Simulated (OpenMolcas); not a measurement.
# Mn²⁺ among point charges: CASSCF levels and susceptibility

Aim: the splitting of the states of Mn²⁺ in the field of 6 point charges, its lowest levels with spin-orbit coupling and its magnetic susceptibility.

The numbers are computed with OpenMolcas 26.06 (state-averaged CASSCF, spin-orbit coupling by RASSI with atomic mean-field integrals), except any that are marked as measured or tabulated.

1 further run of the same task is left out (it didn't finish).

## (1) The system

* Species: Mn²⁺ (manganese, Z = 25, 23 electrons)
* Basis: ANO-RCC-VDZP [5s4p2d1f], 34 functions
* Scalar Hamiltonian: DKH2, point nucleus
* Inactive shells: 1s 2s 2p 3s 3p
* Active space: 5 electrons in 5 orbitals (3d)
* Some configurations of this space: 3d⁵
* Orbitals: optimised for each spin and parity, averaged over all roots

The outer shells:

3d5
```
3d [↑ ][↑ ][↑ ][↑ ][↑ ]
```

The ion sits among 6 point charges of -2.2 e arranged as an octahedron (Oh), 1.75 Å from the ion. The active orbitals were held to one l.

The work runs as a chain of OpenMolcas steps in one folder; each step below is one input file. Labels, J, g values, rates, χT and fits are worked out afterwards by a script from the matrices that RASSI stores. The input lists half of the charges; inversion (Group=XYZ) makes the rest.

## (2) One- and two-electron integrals

File a.inp:

```
&GATEWAY
Coord
1

Mn 0.0 0.0 0.0
Basis=ANO-RCC-VDZP
Group=XYZ
NoMove
AngMom=0.0 0.0 0.0
AMFI
XField
3 Angstrom 0
1.750000 0.000000 0.000000 -2.200000
0.000000 1.750000 0.000000 -2.200000
0.000000 0.000000 1.750000 -2.200000
&SEWARD
```

Launch:

```
$ OMP_NUM_THREADS=1 MOLCAS_MEM=1689 MOLCAS_PROJECT=a pymolcas a.inp > a.log
```

What it wrote:

```text
Basis set label: MN.ANO-RCC...5S4P2D1F.

      Electronic valence basis set:
      ------------------
      Associated Effective Charge  25.000000 au
      Associated Actual Charge     25.000000 au
      Nuclear Model: Point charge

      Shell  nPrim  nBasis  Cartesian Spherical Contaminant
         s      21       5        X
         p      15       4        X
         d      10       2                 X
         f       6       1                 X
                  Relativistic Douglas-Kroll-Hess integrals:
                    - DKH order of Hamiltonian: 2
                    - DKH order of Properties : 0
                  Atomic mean-field integrals
```

## (3) CASSCF: sextets of even parity, 1 root

File a.inp:

```
&RASSCF
FileOrb=start.orb
Symmetry=1
Spin=6
nActEl=5 0 0
Inactive=3 6
Ras2=5 0
CIRoot=1 1 1
SDav=1
CIMx=300
Iter=120 100
PrWF=0.3
OrbListing=Nothing
MaxOrb=0
SupSym
1
10 4 5 6 7 8 11 12 13 14 15
0
>>> COPY $Project.JobIph JOB001
```

start.orb holds the contracted functions of the basis, ordered by shell, or the orbitals of the step before.

What it wrote (excerpt; [...] marks lines left out):

```text
[...]
      Number of active orbitals                  5
[...]
      Spin quantum number                      2.5
[...]
      Active orbitals                            5   0
[...]
      Number of CSFs                             1
      Number of root(s) required                 1
[...]
      Convergence after  9 iterations
[...]
      Natural orbitals and occupation numbers for root  1
      sym 1:   1.000000   1.000000   1.000000   1.000000   1.000000
::    RASSCF root number  1 Total energy:  -1164.62049851
```

## (4) CASSCF: quartets of even parity, 24 roots

File a.inp:

```
&RASSCF
FileOrb=start.orb
Symmetry=1
Spin=4
nActEl=5 0 0
Inactive=3 6
Ras2=5 0
CIRoot=24 24 1
SDav=24
CIMx=300
Iter=120 100
PrWF=0.3
OrbListing=Nothing
MaxOrb=0
SupSym
1
10 4 5 6 7 8 11 12 13 14 15
0
>>> COPY $Project.JobIph JOB002
```

What it wrote (excerpt; [...] marks lines left out):

```text
[...]
      Number of active orbitals                  5
[...]
      Spin quantum number                      1.5
[...]
      Active orbitals                            5   0
[...]
      Number of CSFs                            24
      Number of root(s) required                24
[...]
      Convergence after  8 iterations
[...]
      Natural orbitals and occupation numbers for root  1
      sym 1:   1.944064   1.004550   0.993651   1.001891   0.055844
      Natural orbitals and occupation numbers for root  2
      sym 1:   1.022480   1.010635   0.075189   1.923712   0.967985
      Natural orbitals and occupation numbers for root  3
      sym 1:   1.010623   1.924899   0.074051   0.969314   1.021114
::    RASSCF root number  1 Total energy:  -1164.51991402
::    RASSCF root number  2 Total energy:  -1164.51991402
::    RASSCF root number  3 Total energy:  -1164.51991402
[...]
::    RASSCF root number 21 Total energy:  -1164.36927173
::    RASSCF root number 22 Total energy:  -1164.34791487
::    RASSCF root number 23 Total energy:  -1164.34791487
::    RASSCF root number 24 Total energy:  -1164.34791487
```

## (5) CASSCF: doublets of even parity, 75 roots

File a.inp:

```
&RASSCF
FileOrb=start.orb
Symmetry=1
Spin=2
nActEl=5 0 0
Inactive=3 6
Ras2=5 0
CIRoot=75 75 1
SDav=75
CIMx=300
Iter=120 100
PrWF=0.3
OrbListing=Nothing
MaxOrb=0
SupSym
1
10 4 5 6 7 8 11 12 13 14 15
0
>>> COPY $Project.JobIph JOB003
```

Launch:

```
$ OMP_NUM_THREADS=1 MOLCAS_MEM=1689 MOLCAS_PROJECT=a pymolcas a.inp > a.log
```

What it wrote (excerpt; [...] marks lines left out):

```text
[...]
      Number of active orbitals                  5
[...]
      Spin quantum number                      0.5
[...]
      Active orbitals                            5   0
[...]
      Number of CSFs                            75
      Number of root(s) required                75
[...]
      Convergence after  8 iterations
[...]
      Natural orbitals and occupation numbers for root  1
      sym 1:   1.019076   1.931421   0.053830   0.077326   1.918348
      Natural orbitals and occupation numbers for root  2
      sym 1:   1.929390   1.914602   0.079674   0.053724   1.022610
      Natural orbitals and occupation numbers for root  3
      sym 1:   1.886457   1.884696   0.127282   0.036198   1.065366
::    RASSCF root number  1 Total energy:  -1164.48621669
::    RASSCF root number  2 Total energy:  -1164.48621669
::    RASSCF root number  3 Total energy:  -1164.48621669
[...]
::    RASSCF root number 27 Total energy:  -1164.37687637
::    RASSCF root number 28 Total energy:  -1164.37687637
::    RASSCF root number 29 Total energy:  -1164.37382254
::    RASSCF root number 30 Total energy:  -1164.37382254
```

## (6) RASSI: spin-orbit coupling between the states

File a.inp:

```
&RASSI
NrOfJobIphs=3 1 24 75
1
1 2 3 4 5 6 7 8 9 10 11 12 13 14 15 16 17 18 19 20 21 22 23 24
1 2 3 4 5 6 7 8 9 10 11 12 13 14 15 16 17 18 19 20 21 22 23 24 25 26 27
28 29 30 31 32 33 34 35 36 37 38 39 40 41 42 43 44 45 46 47 48 49 50 51
52 53 54 55 56 57 58 59 60 61 62 63 64 65 66 67 68 69 70 71 72 73 74 75
IphNames
JOB001
JOB002
JOB003
EJob
SpinOrbit
DIPRint=1.0
SOCoupling=1000.0
Subsets=2
Property=9
'ANGMOM' 1 'ANGMOM' 2 'ANGMOM' 3 'MLTPL  1' 1 'MLTPL  1' 2 'MLTPL  1' 3
'AMFI' 1 'AMFI' 2 'AMFI' 3
SOProperty=3
'ANGMOM' 1 'ANGMOM' 2 'ANGMOM' 3
```

What it wrote:

```text
SPIN-FREE ENERGIES:
  (Shifted by EMIN (a.u.) =      -1164.6204985083)

 SF State       Relative EMIN(au)   Rel lowest level(eV)    D:o, cm**(-1)      L_eff

     1             0.0000000000        0.0000000000              0.0000         0.0
     2             0.1005844837        2.7370432357          22075.7425         3.1
     3             0.1005844837        2.7370432357          22075.7425         3.1
     4             0.1005844837        2.7370432357          22075.7425         3.1
     5             0.1256006494        3.4177677845          27566.1562         3.7
     6             0.1256006494        3.4177677845          27566.1562         3.7
     7             0.1256006494        3.4177677845          27566.1562         3.7
    26             0.1342818191        3.6539944464          29471.4528         4.7
    27             0.1342818191        3.6539944464          29471.4528         4.7
    28             0.1342818191        3.6539944464          29471.4528         4.7
     8             0.1400849437        3.8119055116          30745.0914         3.9
     9             0.1400849437        3.8119055116          30745.0914         3.9
    10             0.1420401529        3.8651094640          31174.2102         4.0
    11             0.1585841224        4.3152938073          34805.1918         2.4
    12             0.1585841224        4.3152938073          34805.1918         2.4
    13             0.1585841224        4.3152938073          34805.1918         2.4
    29             0.1622766769        4.4157733342          35615.6138         5.0
    30             0.1677655914        4.5651343068          36820.2913         5.5
    31             0.1677655914        4.5651343068          36820.2913         5.5
    32             0.1677655914        4.5651343068          36820.2913         5.5
    33             0.1715955995        4.6693541360          37660.8809         5.1
    34             0.1715955995        4.6693541360          37660.8809         5.1
    35             0.1715955995        4.6693541360          37660.8809         5.1
    14             0.1788313414        4.8662487030          39248.9427         2.1
    15             0.1788313414        4.8662487030          39248.9427         2.1
    36             0.1797912367        4.8923687849          39459.6154         5.1
    37             0.1797912367        4.8923687849          39459.6154         5.1
    16             0.1959843807        5.3330066818          43013.5997         2.5
    17             0.1959843807        5.3330066818          43013.5997         2.5
    18             0.1959843807        5.3330066818          43013.5997         2.5
    38             0.2009701199        5.4686755562          44107.8430         5.9
    39             0.2060115088        5.6058587374          45214.3000         4.3
    40             0.2060115088        5.6058587374          45214.3000         4.3
    41             0.2079887213        5.6596614291          45648.2479         3.9
    42             0.2079887213        5.6596614291          45648.2479         3.9
    43             0.2079887213        5.6596614291          45648.2479         3.9
    44             0.2105863593        5.7303467620          46218.3636         4.9
    45             0.2105863593        5.7303467620          46218.3636         4.9
    46             0.2105863593        5.7303467620          46218.3636         4.9
    47             0.2308098058        6.2806547747          50656.8970         3.5
Eigenvalues of complex Hamiltonian:
   -----------------------------------
  (Shifted by EMIN (a.u.) =      -1164.6204985083)

 SO State       Relative EMIN(au)   Rel lowest level(eV)    D:o, cm**(-1)     J-value

     1            -0.0000726034        0.0000000000              0.0000         2.0
     2            -0.0000726034        0.0000000000              0.0000         2.0
     3            -0.0000725957        0.0000002099              0.0017         1.4
     4            -0.0000725957        0.0000002099              0.0017         2.3
     5            -0.0000725957        0.0000002099              0.0017         2.4
     6            -0.0000725957        0.0000002099              0.0017         1.5
     7             0.1002535972        2.7300149963          22019.0559         3.1
     8             0.1002535972        2.7300149963          22019.0559         3.1
     9             0.1003509506        2.7326641156          22040.4225         3.0
    10             0.1003509506        2.7326641156          22040.4225         3.0
    11             0.1003509506        2.7326641157          22040.4225         3.1
    12             0.1003509506        2.7326641157          22040.4225         3.1
    13             0.1005910308        2.7391970317          22093.1140         2.9
    14             0.1005910308        2.7391970317          22093.1140         2.5
    15             0.1005910308        2.7391970317          22093.1140         2.7
    16             0.1005910308        2.7391970317          22093.1140         2.8
    17             0.1007634548        2.7438889286          22130.9567         2.5
    18             0.1007634548        2.7438889286          22130.9567         2.5
    19             0.1249149043        3.4010833480          27431.5872         2.3
    20             0.1249149043        3.4010833480          27431.5872         2.3
    21             0.1252093580        3.4090958419          27496.2123         3.0
    22             0.1252093580        3.4090958419          27496.2123         3.1
    23             0.1252093580        3.4090958419          27496.2123         2.8
    24             0.1252093580        3.4090958419          27496.2123         2.9
    25             0.1258430949        3.4263407025          27635.3015         3.8
    26             0.1258430949        3.4263407025          27635.3015         3.8
    27             0.1258552232        3.4266707301          27637.9633         3.2
    28             0.1258552232        3.4266707301          27637.9633         3.2
    29             0.1258552232        3.4266707301          27637.9633         4.3
    30             0.1258552232        3.4266707301          27637.9633         4.3
    31             0.1328900890        3.6180991795          29181.9379         3.9
    32             0.1328900890        3.6180991795          29181.9379         3.9
    33             0.1351380775        3.6792700618          29675.3143         3.6
    34             0.1351380775        3.6792700618          29675.3143         3.6
    35             0.1351380775        3.6792700618          29675.3143         3.8
    36             0.1351380775        3.6792700618          29675.3143         3.8
    37             0.1399626297        3.8105528161          30734.1812         3.5
    38             0.1399626297        3.8105528161          30734.1812         3.5
    39             0.1399921630        3.8113564584          30740.6630         3.5
    40             0.1399921630        3.8113564584          30740.6630         3.4
    41             0.1399921630        3.8113564584          30740.6630         3.4
Weights of the five most important spin-orbit-free states for each spin-orbit state.

 SO State  Total energy (au)           Spin-free states, spin, and weights
 -------------------------------------------------------------------------------------------------------
    1        -0.000073       1 2.5  0.9994    3 1.5  0.0001    4 1.5  0.0001    2 1.5  0.0001   16 1.5  0.0000
    2        -0.000073       1 2.5  0.9994    3 1.5  0.0001    4 1.5  0.0001    2 1.5  0.0001   16 1.5  0.0000
    3        -0.000073       1 2.5  0.9994    3 1.5  0.0002    4 1.5  0.0002   16 1.5  0.0001   17 1.5  0.0001
    4        -0.000073       1 2.5  0.9994    2 1.5  0.0002    3 1.5  0.0001   18 1.5  0.0001    4 1.5  0.0001
    5        -0.000073       1 2.5  0.9994    2 1.5  0.0002    4 1.5  0.0001   18 1.5  0.0001    3 1.5  0.0001
    6        -0.000073       1 2.5  0.9994    4 1.5  0.0002    3 1.5  0.0002   16 1.5  0.0001   17 1.5  0.0001
    7         0.100254       4 1.5  0.3312    3 1.5  0.3312    2 1.5  0.3312   26 0.5  0.0016   27 0.5  0.0016
    8         0.100254       3 1.5  0.3312    2 1.5  0.3312    4 1.5  0.3312   27 0.5  0.0016   26 0.5  0.0016
    9         0.100351       4 1.5  0.5312    3 1.5  0.2739    2 1.5  0.1916   28 0.5  0.0008   26 0.5  0.0006
   10         0.100351       4 1.5  0.5370    3 1.5  0.2676    2 1.5  0.1922   28 0.5  0.0008   26 0.5  0.0006
   11         0.100351       2 1.5  0.4729    3 1.5  0.3906    4 1.5  0.1333   27 0.5  0.0008   26 0.5  0.0006
   12         0.100351       2 1.5  0.4723    3 1.5  0.3969    4 1.5  0.1275   27 0.5  0.0008   26 0.5  0.0006
```

Time for these steps: 38 s (1 thread of Arm Neoverse N1, shared host).

States without spin-orbit coupling:

```
state  degeneracy  E (cm-1)  free-ion L (%)
  6A1           1         0         S (100)
  4T1           3     22076          G (61)
  4T2           3     27566          G (79)
  2T2           3     29471          I (37)
   4E           2     30745          G (97)
  4A1           1     31174         G (100)
  4T2           3     34805          D (78)
  2A2           1     35616          I (60)
  2T1           3     36820          I (66)
  2T2           3     37661          I (60)
   4E           2     39249          D (97)
   2E           2     39460          I (54)
  4T1           3     43014          P (53)
  2A1           1     44108          I (99)
   2E           2     45214          D (47)
  2T1           3     45648          F (46)
  2T2           3     46218          I (59)
  2T2           3     50657          G (46)
  2A1           1     52991          G (95)
  4T1           3     53249          F (74)
  2T1           3     53469          H (73)
   2E           2     54139          G (75)
  4A2           1     55138         F (100)
  2A2           1     55620          F (70)
```

With spin-orbit coupling:

```
E (cm-1)  Degeneracy  Label  2S+1               g
     0.0           6            6                
   22019           2     Γ7     4  2.40 2.40 2.40
   22040           4     Γ8     4                
   22093           4     Γ8     4                
   22131           2     Γ6     4  2.90 2.90 2.90
   27432           2     Γ7     4  1.96 1.96 1.96
   27496           4     Γ8     4                
   27635           2     Γ6     4  3.42 3.42 3.42
   27638           4     Γ8     4                
   29182           2     Γ7     2  2.57 2.57 2.57
   29675           4     Γ8     2                
   30734           2     Γ7     4  2.07 2.07 2.07
   30741           4     Γ8     4                
   30749           2     Γ6     4  1.88 1.88 1.88
   31168           4     Γ8     4                
   34638           4     Γ8     4                
   34648           2     Γ6     4  1.86 1.86 1.86
   34915           4     Γ8     4                
   34962           2     Γ7     4  3.47 3.47 3.47
   35756           2     Γ7     2  2.49 2.49 2.49
   36742           4     Γ8     2                
   36992           2     Γ6     2  0.01 0.01 0.01
   37682           4     Γ8     2                
   37697           2     Γ7     2  2.09 2.09 2.09
```

The table of states holds 24 of 43 computed; the rest, higher up, is left out. Principal g values are given for doublets only; a zero marks a field direction without first-order Zeeman splitting.

Powder χT (cm³ K/mol): 4.39 at 2 K, 4.39 at 5 K, 4.39 at 10 K, 4.39 at 20 K, 4.39 at 50 K, 4.39 at 100 K, 4.39 at 150 K, 4.39 at 200 K, 4.39 at 250 K, 4.39 at 300 K.

A ligand-field fit to the states below 45000 cm-1 gives 10Dq = 11331 cm-1, B = 1056 cm-1 and C = 4026 cm-1 (C/B = 3.81), with a deviation of 535 cm-1.

Orbitals of the lowest block (energies include the constant potential of the surroundings):

```
shell     space  energy (hartree)  mean occupation  ⟨r²⟩ (bohr²)
   1s  inactive         -239.1961            2.000       0.00495
   2s  inactive          -26.2395            2.000        0.0910
   2p  inactive          -21.5988            6.000        0.0745
   3s  inactive           -0.5846            2.000         0.837
   3p  inactive            0.8022            6.000         0.967
   3d      RAS2                              5.000          1.73
```

## (7) What came out

| quantity | value |
| --- | --- |
| method | CASSCF |
| spin-free ground state | 6A1, 1-fold in its orbital part |
| lowest level | 6-fold |
| next level | 22019.1 cm⁻¹ |
| χT at 300 K | 4.39 cm³ K/mol |
| effective moment at 300 K | 5.92 μB |

What this shows: The spin-free ground state (6A1) comes to 100 % from free-ion S terms and keeps the highest spin of the shell. χT at 300 K is 4.39, against 4.39 cm³ K/mol for the spin alone, as a half-filled shell (L = 0) has no orbital moment. An active space of the d shell alone favours high spin; real ions in strong fields can be low spin. A ligand-field fit to the states below 45000 cm-1 gives 10Dq = 11331 cm-1, B = 1056 cm-1 and C = 4026 cm-1 (C/B = 3.81), with a deviation of 535 cm-1. The field of point charges can differ much from that of real complexes. With metal d orbitals alone active, the gaps between spin states are rough; where two lie within a few thousand cm-1, their order is open. This is an electrostatic model: the charges have no orbitals.
